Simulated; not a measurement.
# TiRh: a two-dimensional strain map, part 2 of 2

Aim: for TiRh, map the energy over biaxial and axial strain.

DFT PBEsol, scalar-relativistic, plane waves, PAW.

**17. At p = 0.000, q = -0.025**

Input file input.yaml:

```yaml
crystal:
  lattice:
    - [2.988, 0.0, 0.0]
    - [0.0, 2.988, 0.0]
    - [0.0, 0.0, 3.26625]
  atoms:
    - { symbol: Ti, position: [0.5, 0.5, 0.5] }
    - { symbol: Rh, position: [0.0, 0.0, 0.0] }
basis:
  ecutwfc: 420
kpoints:
  mp_grid: { grid: [16, 16, 14] }
hamiltonian:
  xc: pbesol
scf:
  occupations: { method: gaussian, width: 0.15 }
output:
  forces: true
  stress: true
  eigenvalues: true
  write_density: true
  write_potential: true
  elf: true
  volumetric_format: npy
```

Started as:

```console
$ dft run input.yaml --threads 1 --pin off --max-ram 2560MiB --backend cpu --events-out ev --progress --plain --runs-dir out
```

What it wrote (excerpt; [...] marks lines left out):

```text
[...]
SCF converged after 6 iterations
Free energy (F): -8814.136495 eV
[...]
E sigma→0 (E₀):  -8814.121832 eV
Entropy (-TS):   -0.029327 eV (-14.664 meV/atom)
Fermi energy:    18.958208 eV
[...]
--- Forces (eV/Å), atoms counted from 1 ---
  atom   1  Ti     0.00000000    -0.00000000     0.00000000
  atom   2  Rh    -0.00000000    -0.00000000     0.00000000
[...]
--- Stress (GPa, compression-positive) ---
       -2.916071       0.000000       0.000000
        0.000000      -2.916071       0.000000
        0.000000       0.000000       0.524872
  P = ⅓ Tr σ = -1.7691 GPa (-17.691 kbar)
--- Band table (eV; the first three rows and the last of 360) ---
  k-point 0: bands = ["-59.9325", "-38.2626", "-27.8308", "-27.8061", "-27.8061", "-14.5543", "-14.4683", "-14.4683", "11.3177", "13.5296", "13.6264", "16.4076", "16.4076", "16.9692", "19.3615", "20.1202", "21.5261", "21.6205", "21.6205"]
[...]
```

Run time: 12 s. Hardware: 1 thread of Arm Neoverse V1, shared host; peak memory 0.43 GiB.

Density in a lattice plane of the grid's cell (edges 2.99 and 3.27 Å, at 0.000 of the third edge), which holds Rh.

Ten even steps from ' ' (0.19 e/Å³) to '@' (15.15 e/Å³):
```
@@%%##++--::                      ::--++##%%
##**++==::..                      ..::==++**
====--::....                      ....::--==
::::::..                              ..::::
....                                      ..
                                            
                                            
                                            
                                            
                                            
                                            
                                            
                                            
                                            
....                                      ..
::::::..                              ..::::
====--::....                      ....::--==
##**++==::..                      ..::==++**
@@%%##++--::                      ::--++##%%
@@@@##++--::..                  ..::--++##@@
```
Columns run along the first of these edges and rows up along the second, over one cell in 22 and 20 even steps from the bottom left corner. Atoms in the plane (fractional): Rh at (0.00, 0.00).

ELF in the same plane.

Ten even steps from ' ' (0.22) to '@' (0.78):
```
@@@@@@@@##++::      ......      ::++##@@@@@@
@@@@@@%%##==::      ::::::      ::==##%%@@@@
%%%%%%##++--..    ..::::::..    ..--++##%%%%
****++==--::..  ..::------::..  ..::--==++**
------::........::::------::::........::----
          ....::::::------::::::....        
        ....::::::::::::::::::::::....      
    ......::::::::..........::::::::......  
......::::::::::....      ....::::::::::....
....::::::::::::..          ..::::::::::::..
......::::::::::....      ....::::::::::....
    ......::::::::..........::::::::......  
        ....::::::::::::::::::::::....      
          ....::::::------::::::....        
------::........::::------::::........::----
****++==--::..  ..::------::..  ..::--==++**
%%%%%%##++--..    ..::::::..    ..--++##%%%%
@@@@@@%%##==::      ::::::      ::==##%%@@@@
@@@@@@@@##++::      ......      ::++##@@@@@@
@@@@@@@@%%++--      ......      --++%%@@@@@@
```
Columns run along the first of these edges and rows up along the second, over one cell in 22 and 20 even steps from the bottom left corner. Atoms in the plane (fractional): Rh at (0.00, 0.00).

Both are smooth fields of the valence electrons: close to the nuclei they are not physical.

**18. Point p = 0.000, q = 0.025**

input.yaml: that of step 17 with these lines changed.

```diff
@@ -4,3 +4,3 @@
     - [0.0, 2.988, 0.0]
-    - [0.0, 0.0, 3.26625]
+    - [0.0, 0.0, 3.43375]
   atoms:
@@ -20,5 +20 @@
   eigenvalues: true
-  write_density: true
-  write_potential: true
-  elf: true
-  volumetric_format: npy
```

Started as:

```console
$ dft run input.yaml --threads 1 --pin off --max-ram 2560MiB --backend cpu --events-out ev --progress --plain --runs-dir out
```

What it wrote (excerpt; [...] marks lines left out):

```text
[...]
SCF converged after 6 iterations
Free energy (F): -8814.086474 eV
[...]
E sigma→0 (E₀):  -8814.071502 eV
Entropy (-TS):   -0.029944 eV (-14.972 meV/atom)
Fermi energy:    17.720186 eV
[...]
--- Forces (eV/Å), atoms counted from 1 ---
  atom   1  Ti     0.00000000     0.00000000     0.00000000
  atom   2  Rh    -0.00000000    -0.00000000     0.00000000
[...]
--- Stress (GPa, compression-positive) ---
      -11.018642       0.000000       0.000000
        0.000000     -11.018642       0.000000
        0.000000       0.000000     -10.960882
  P = ⅓ Tr σ = -10.9994 GPa (-109.994 kbar)
--- Band table (eV; the first three rows and the last of 360) ---
  k-point 0: bands = ["-60.9507", "-39.4777", "-28.8476", "-28.8098", "-28.8098", "-15.7799", "-15.6696", "-15.6696", "10.4312", "12.7356", "12.8858", "15.4074", "15.4074", "16.1785", "17.9645", "18.9749", "20.2208", "20.3344", "20.3344"]
[...]
```

Wall time 8.9 s (1 thread of Arm Neoverse V1, shared host); peak memory 0.44 GiB.

**19. p = 0.025, q = -0.050**

input.yaml: that of step 18 with these lines changed.

```diff
@@ -2,5 +2,5 @@
   lattice:
-    - [2.988, 0.0, 0.0]
-    - [0.0, 2.988, 0.0]
-    - [0.0, 0.0, 3.43375]
+    - [3.0627, 0.0, 0.0]
+    - [0.0, 3.0627, 0.0]
+    - [0.0, 0.0, 3.1825]
   atoms:
```

Started as:

```console
$ dft run input.yaml --threads 1 --pin off --max-ram 2560MiB --backend cpu --events-out ev --progress --plain --runs-dir out
```

What it wrote (excerpt; [...] marks lines left out):

```text
[...]
SCF converged after 6 iterations
Free energy (F): -8814.098387 eV
[...]
E sigma→0 (E₀):  -8814.082297 eV
Entropy (-TS):   -0.032180 eV (-16.090 meV/atom)
Fermi energy:    18.475252 eV
[...]
--- Forces (eV/Å), atoms counted from 1 ---
  atom   1  Ti     0.00000000     0.00000000     0.00000000
  atom   2  Rh    -0.00000000     0.00000000     0.00000000
[...]
--- Stress (GPa, compression-positive) ---
       -6.775162       0.000000       0.000000
        0.000000      -6.775162       0.000000
        0.000000       0.000000      -4.164320
  P = ⅓ Tr σ = -5.9049 GPa (-59.049 kbar)
--- Band table (eV; the first three rows and the last of 360) ---
  k-point 0: bands = ["-60.3721", "-38.8417", "-28.2627", "-28.2583", "-28.2583", "-15.1057", "-15.0730", "-15.0730", "10.8970", "13.2141", "13.2481", "16.0277", "16.0277", "16.2729", "19.0735", "19.4133", "20.9273", "20.9723", "20.9723"]
[...]
```

Run time: 13 s. Hardware: 1 thread of Arm Neoverse V1, shared host; peak memory 0.45 GiB.

**20. Point p = 0.025, q = 0.000**

input.yaml: that of step 19 with these lines changed.

```diff
@@ -4,3 +4,3 @@
     - [0.0, 3.0627, 0.0]
-    - [0.0, 0.0, 3.1825]
+    - [0.0, 0.0, 3.35]
   atoms:
```

Started as:

```console
$ dft run input.yaml --threads 1 --pin off --max-ram 2560MiB --backend cpu --events-out ev --progress --plain --runs-dir out
```

What it wrote (excerpt; [...] marks lines left out):

```text
[...]
SCF converged after 6 iterations
Free energy (F): -8814.015887 eV
[...]
E sigma→0 (E₀):  -8813.999889 eV
Entropy (-TS):   -0.031996 eV (-15.998 meV/atom)
Fermi energy:    17.290509 eV
[...]
--- Forces (eV/Å), atoms counted from 1 ---
  atom   1  Ti     0.00000000     0.00000000     0.00000000
  atom   2  Rh    -0.00000000     0.00000000     0.00000000
[...]
--- Stress (GPa, compression-positive) ---
      -15.264774       0.000000       0.000000
        0.000000     -15.264774       0.000000
        0.000000       0.000000     -12.819863
  P = ⅓ Tr σ = -14.4498 GPa (-144.498 kbar)
--- Band table (eV; the first three rows and the last of 360) ---
  k-point 0: bands = ["-61.4001", "-40.0513", "-29.2884", "-29.2757", "-29.2757", "-16.3362", "-16.2681", "-16.2681", "10.0148", "12.4123", "12.4982", "14.9791", "14.9791", "15.4844", "17.6714", "18.3512", "19.6078", "19.6901", "19.6901"]
[...]
```

Wall time 9.3 s (1 thread of Arm Neoverse V1, shared host); peak memory 0.45 GiB.

**21. p = 0.025, q = 0.050**

input.yaml: that of step 20 with these lines changed.

```diff
@@ -4,3 +4,3 @@
     - [0.0, 3.0627, 0.0]
-    - [0.0, 0.0, 3.35]
+    - [0.0, 0.0, 3.5175]
   atoms:
```

Started as:

```console
$ dft run input.yaml --threads 1 --pin off --max-ram 2560MiB --backend cpu --events-out ev --progress --plain --runs-dir out
```

What it wrote (excerpt; [...] marks lines left out):

```text
[...]
SCF converged after 6 iterations
Free energy (F): -8813.849352 eV
[...]
E sigma→0 (E₀):  -8813.833085 eV
Entropy (-TS):   -0.032535 eV (-16.267 meV/atom)
Fermi energy:    16.171047 eV
[...]
--- Forces (eV/Å), atoms counted from 1 ---
  atom   1  Ti     0.00000000    -0.00000000     0.00000000
  atom   2  Rh    -0.00000000     0.00000000     0.00000000
[...]
--- Stress (GPa, compression-positive) ---
      -20.677413       0.000000       0.000000
        0.000000     -20.677413       0.000000
        0.000000       0.000000     -20.954060
  P = ⅓ Tr σ = -20.7696 GPa (-207.696 kbar)
--- Band table (eV; the first three rows and the last of 360) ---
  k-point 0: bands = ["-62.3285", "-41.1595", "-30.2141", "-30.1932", "-30.1932", "-17.4524", "-17.3643", "-17.3643", "9.2276", "11.6798", "11.8134", "14.0671", "14.0671", "14.7544", "16.4051", "17.3024", "18.4229", "18.5202", "18.5202"]
[...]
```

Wall time 9.7 s (1 thread of Arm Neoverse V1, shared host); peak memory 0.46 GiB.

**22. At p = 0.050, q = -0.025**

input.yaml: that of step 21 with these lines changed.

```diff
@@ -2,5 +2,5 @@
   lattice:
-    - [3.0627, 0.0, 0.0]
-    - [0.0, 3.0627, 0.0]
-    - [0.0, 0.0, 3.5175]
+    - [3.1374, 0.0, 0.0]
+    - [0.0, 3.1374, 0.0]
+    - [0.0, 0.0, 3.26625]
   atoms:
```

Started as:

```console
$ dft run input.yaml --threads 1 --pin off --max-ram 2560MiB --backend cpu --events-out ev --progress --plain --runs-dir out
```

What it wrote (excerpt; [...] marks lines left out):

```text
[...]
SCF converged after 6 iterations
Free energy (F): -8813.927328 eV
[...]
E sigma→0 (E₀):  -8813.910108 eV
Entropy (-TS):   -0.034440 eV (-17.220 meV/atom)
Fermi energy:    16.846125 eV
[...]
--- Forces (eV/Å), atoms counted from 1 ---
  atom   1  Ti     0.00000000     0.00000000     0.00000000
  atom   2  Rh     0.00000000     0.00000000     0.00000000
[...]
--- Stress (GPa, compression-positive) ---
      -17.893757       0.000000       0.000000
        0.000000     -17.893757       0.000000
        0.000000       0.000000     -15.831310
  P = ⅓ Tr σ = -17.2063 GPa (-172.063 kbar)
--- Band table (eV; the first three rows and the last of 360) ---
  k-point 0: bands = ["-61.7988", "-40.5846", "-29.6842", "-29.6842", "-29.6822", "-16.8478", "-16.8203", "-16.8203", "9.6407", "12.1228", "12.1525", "14.6294", "14.6294", "14.8586", "17.3976", "17.7147", "19.0592", "19.0998", "19.0998"]
[...]
```

It took 13 s on 1 thread of Arm Neoverse V1, shared host; peak memory 0.46 GiB.

**23. Point p = 0.050, q = 0.025**

input.yaml: that of step 22 with these lines changed.

```diff
@@ -4,3 +4,3 @@
     - [0.0, 3.1374, 0.0]
-    - [0.0, 0.0, 3.26625]
+    - [0.0, 0.0, 3.43375]
   atoms:
```

Started as:

```console
$ dft run input.yaml --threads 1 --pin off --max-ram 2560MiB --backend cpu --events-out ev --progress --plain --runs-dir out
```

What it wrote (excerpt; [...] marks lines left out):

```text
[...]
SCF converged after 6 iterations
Free energy (F): -8813.733498 eV
[...]
E sigma→0 (E₀):  -8813.716035 eV
Entropy (-TS):   -0.034925 eV (-17.463 meV/atom)
Fermi energy:    15.772981 eV
[...]
--- Forces (eV/Å), atoms counted from 1 ---
  atom   1  Ti     0.00000000     0.00000000     0.00000000
  atom   2  Rh    -0.00000000    -0.00000000     0.00000000
[...]
--- Stress (GPa, compression-positive) ---
      -23.535315       0.000000       0.000000
        0.000000     -23.535315       0.000000
        0.000000       0.000000     -21.911001
  P = ⅓ Tr σ = -22.9939 GPa (-229.939 kbar)
--- Band table (eV; the first three rows and the last of 360) ---
  k-point 0: bands = ["-62.7346", "-41.6851", "-30.6161", "-30.6117", "-30.6117", "-17.9634", "-17.9090", "-17.9090", "8.8572", "11.3842", "11.4606", "13.6760", "13.6760", "14.1320", "16.1290", "16.7391", "17.8639", "17.9357", "17.9357"]
[...]
```

Wall time 10 s (1 thread of Arm Neoverse V1, shared host); peak memory 0.46 GiB.

**24. Point p = -0.025, q = -0.025**

input.yaml: that of step 23 with these lines changed.

```diff
@@ -2,5 +2,5 @@
   lattice:
-    - [3.1374, 0.0, 0.0]
-    - [0.0, 3.1374, 0.0]
-    - [0.0, 0.0, 3.43375]
+    - [2.9133, 0.0, 0.0]
+    - [0.0, 2.9133, 0.0]
+    - [0.0, 0.0, 3.26625]
   atoms:
```

Started as:

```console
$ dft run input.yaml --threads 1 --pin off --max-ram 2560MiB --backend cpu --events-out ev --progress --plain --runs-dir out
```

What it wrote (excerpt; [...] marks lines left out):

```text
[...]
SCF converged after 6 iterations
Free energy (F): -8814.113916 eV
[...]
E sigma→0 (E₀):  -8814.100381 eV
Entropy (-TS):   -0.027069 eV (-13.535 meV/atom)
Fermi energy:    20.096827 eV
[...]
--- Forces (eV/Å), atoms counted from 1 ---
  atom   1  Ti     0.00000000    -0.00000000    -0.00000000
  atom   2  Rh    -0.00000000     0.00000000     0.00000000
[...]
--- Stress (GPa, compression-positive) ---
        8.543631      -0.000000       0.000000
       -0.000000       8.543631      -0.000000
        0.000000      -0.000000      11.246295
  P = ⅓ Tr σ = 9.4445 GPa (94.445 kbar)
--- Band table (eV; the first three rows and the last of 360) ---
  k-point 0: bands = ["-58.8939", "-36.9867", "-26.8055", "-26.7551", "-26.7551", "-13.2951", "-13.1660", "-13.1660", "12.2737", "14.3032", "14.4431", "17.4051", "17.4051", "18.1630", "20.4227", "21.4346", "22.8988", "23.0220", "23.0220"]
[...]
```

Run time: 8.2 s. Hardware: 1 thread of Arm Neoverse V1, shared host; peak memory 0.43 GiB.

**25. p = -0.025, q = 0.025**

input.yaml: that of step 24 with these lines changed.

```diff
@@ -4,3 +4,3 @@
     - [0.0, 2.9133, 0.0]
-    - [0.0, 0.0, 3.26625]
+    - [0.0, 0.0, 3.43375]
   atoms:
```

Started as:

```console
$ dft run input.yaml --threads 1 --pin off --max-ram 2560MiB --backend cpu --events-out ev --progress --plain --runs-dir out
```

What it wrote (excerpt; [...] marks lines left out):

```text
Warning: RAYON_NUM_THREADS=1 ignored (pool sized by the plan → 1); use --threads N
[...]
[... 4 set-up lines as earlier in the session ...]
[...]
Crystal: 2 atoms, lattice volume = 29.143 Å³
[...]
--- Stress (GPa, compression-positive) ---
       -1.323834      -0.000000       0.000000
       -0.000000      -1.323834      -0.000000
        0.000000      -0.000000      -3.289721
  P = ⅓ Tr σ = -1.9791 GPa (-19.791 kbar)
--- Band table (eV; the first three rows and the last of 360) ---
  k-point 0: bands = ["-59.9426", "-38.2608", "-27.8595", "-27.7839", "-27.7839", "-14.5740", "-14.4276", "-14.4276", "11.3284", "13.4853", "13.6832", "16.3876", "16.3876", "17.3468", "18.9606", "20.1954", "21.5358", "21.6717", "21.6717"]
[...]
```

Run time: 8.8 s. Hardware: 1 thread of Arm Neoverse V1, shared host; peak memory 0.44 GiB.

**26. Point p = 0.025, q = -0.025**

input.yaml: that of step 25 with these lines changed.

```diff
@@ -2,5 +2,5 @@
   lattice:
-    - [2.9133, 0.0, 0.0]
-    - [0.0, 2.9133, 0.0]
-    - [0.0, 0.0, 3.43375]
+    - [3.0627, 0.0, 0.0]
+    - [0.0, 3.0627, 0.0]
+    - [0.0, 0.0, 3.26625]
   atoms:
```

Started as:

```console
$ dft run input.yaml --threads 1 --pin off --max-ram 2560MiB --backend cpu --events-out ev --progress --plain --runs-dir out
```

What it wrote (excerpt; [...] marks lines left out):

```text
[...]
SCF converged after 6 iterations
Free energy (F): -8814.067900 eV
[...]
E sigma→0 (E₀):  -8814.052273 eV
Entropy (-TS):   -0.031254 eV (-15.627 meV/atom)
Fermi energy:    17.873059 eV
[...]
--- Forces (eV/Å), atoms counted from 1 ---
  atom   1  Ti     0.00000000     0.00000000     0.00000000
  atom   2  Rh    -0.00000000    -0.00000000     0.00000000
[...]
--- Stress (GPa, compression-positive) ---
      -11.524339       0.000000       0.000000
        0.000000     -11.524339       0.000000
        0.000000       0.000000      -8.372182
  P = ⅓ Tr σ = -10.4736 GPa (-104.736 kbar)
--- Band table (eV; the first three rows and the last of 360) ---
  k-point 0: bands = ["-60.8979", "-39.4630", "-28.7872", "-28.7791", "-28.7791", "-15.7387", "-15.6870", "-15.6870", "10.4430", "12.8050", "12.8645", "15.4853", "15.4853", "15.8713", "18.3527", "18.8805", "20.2469", "20.3142", "20.3142"]
[...]
```

It took 12 s on 1 thread of Arm Neoverse V1, shared host; peak memory 0.45 GiB.

**27. Point p = 0.025, q = 0.025**

input.yaml: that of step 26 with these lines changed.

```diff
@@ -4,3 +4,3 @@
     - [0.0, 3.0627, 0.0]
-    - [0.0, 0.0, 3.26625]
+    - [0.0, 0.0, 3.43375]
   atoms:
```

Started as:

```console
$ dft run input.yaml --threads 1 --pin off --max-ram 2560MiB --backend cpu --events-out ev --progress --plain --runs-dir out
```

What it wrote (excerpt; [...] marks lines left out):

```text
[...]
SCF converged after 6 iterations
Free energy (F): -8813.942598 eV
[...]
E sigma→0 (E₀):  -8813.926294 eV
Entropy (-TS):   -0.032608 eV (-16.304 meV/atom)
Fermi energy:    16.721828 eV
[...]
--- Forces (eV/Å), atoms counted from 1 ---
  atom   1  Ti     0.00000000    -0.00000000    -0.00000000
  atom   2  Rh    -0.00000000     0.00000000     0.00000000
[...]
--- Stress (GPa, compression-positive) ---
      -18.283102      -0.000000       0.000000
       -0.000000     -18.283102      -0.000000
        0.000000      -0.000000     -17.025778
  P = ⅓ Tr σ = -17.8640 GPa (-178.640 kbar)
--- Band table (eV; the first three rows and the last of 360) ---
  k-point 0: bands = ["-61.8778", "-40.6157", "-29.7640", "-29.7481", "-29.7481", "-16.9061", "-16.8262", "-16.8262", "9.6102", "12.0374", "12.1473", "14.5069", "14.5069", "15.1114", "17.0229", "17.8248", "19.0010", "19.0930", "19.0930"]
[...]
```

Wall time 9.5 s (1 thread of Arm Neoverse V1, shared host); peak memory 0.45 GiB.

**28. All points together**

Energy above the undisturbed cell in meV/atom; points alike by symmetry are filled in, and a dash was not computed:

| p \ q | -0.050 | -0.025 | 0.000 | 0.025 | 0.050 |
| --- | --- | --- | --- | --- | --- |
| -0.050 | 136.1 | 74.1 | 33.0 | 11.0 | 6.5 |
| -0.025 | 39.5 | 5.5 | -10.8 | -11.1 | 3.5 |
| 0.000 | 2.6 | -5.8 | 0.0 | 19.2 | 50.7 |
| 0.025 | 13.3 | 28.5 | 54.5 | 91.2 | 137.8 |
| 0.050 | 61.5 | 98.8 | 143.3 | 195.7 | 255.9 |

Pressure in GPa:

```csv
p \ q,-0.050,-0.025,0.000,0.025,0.050
-0.050,32.3,23.8,16.3,9.8,4.0
-0.025,16.4,9.4,3.3,-2.0,-6.6
0.000,3.9,-1.8,-6.7,-11.0,-14.7
0.025,-5.9,-10.5,-14.4,-17.9,-20.8
0.050,-13.6,-17.2,-20.3,-23.0,-25.2
```

**29. Results**

The summary covers parts 1 to 2.

| quantity | value |
| --- | --- |
| highest point | 255.9 meV/atom at (p, q) = (0.050, 0.050) |
| lowest point away from the origin | -11.1 meV/atom at (-0.025, 0.025) |

What this shows: Of the points run, the lowest is (-0.025, 0.025), 11.1 meV/atom below the undisturbed cell, which was taken as given and not relaxed at this level. At |p| = |q| = 0.050, points where p and q have the same sign cost 196.0 meV/atom on average, those of opposite sign 34.0: stretching in the plane is cheaper with a contraction along z.
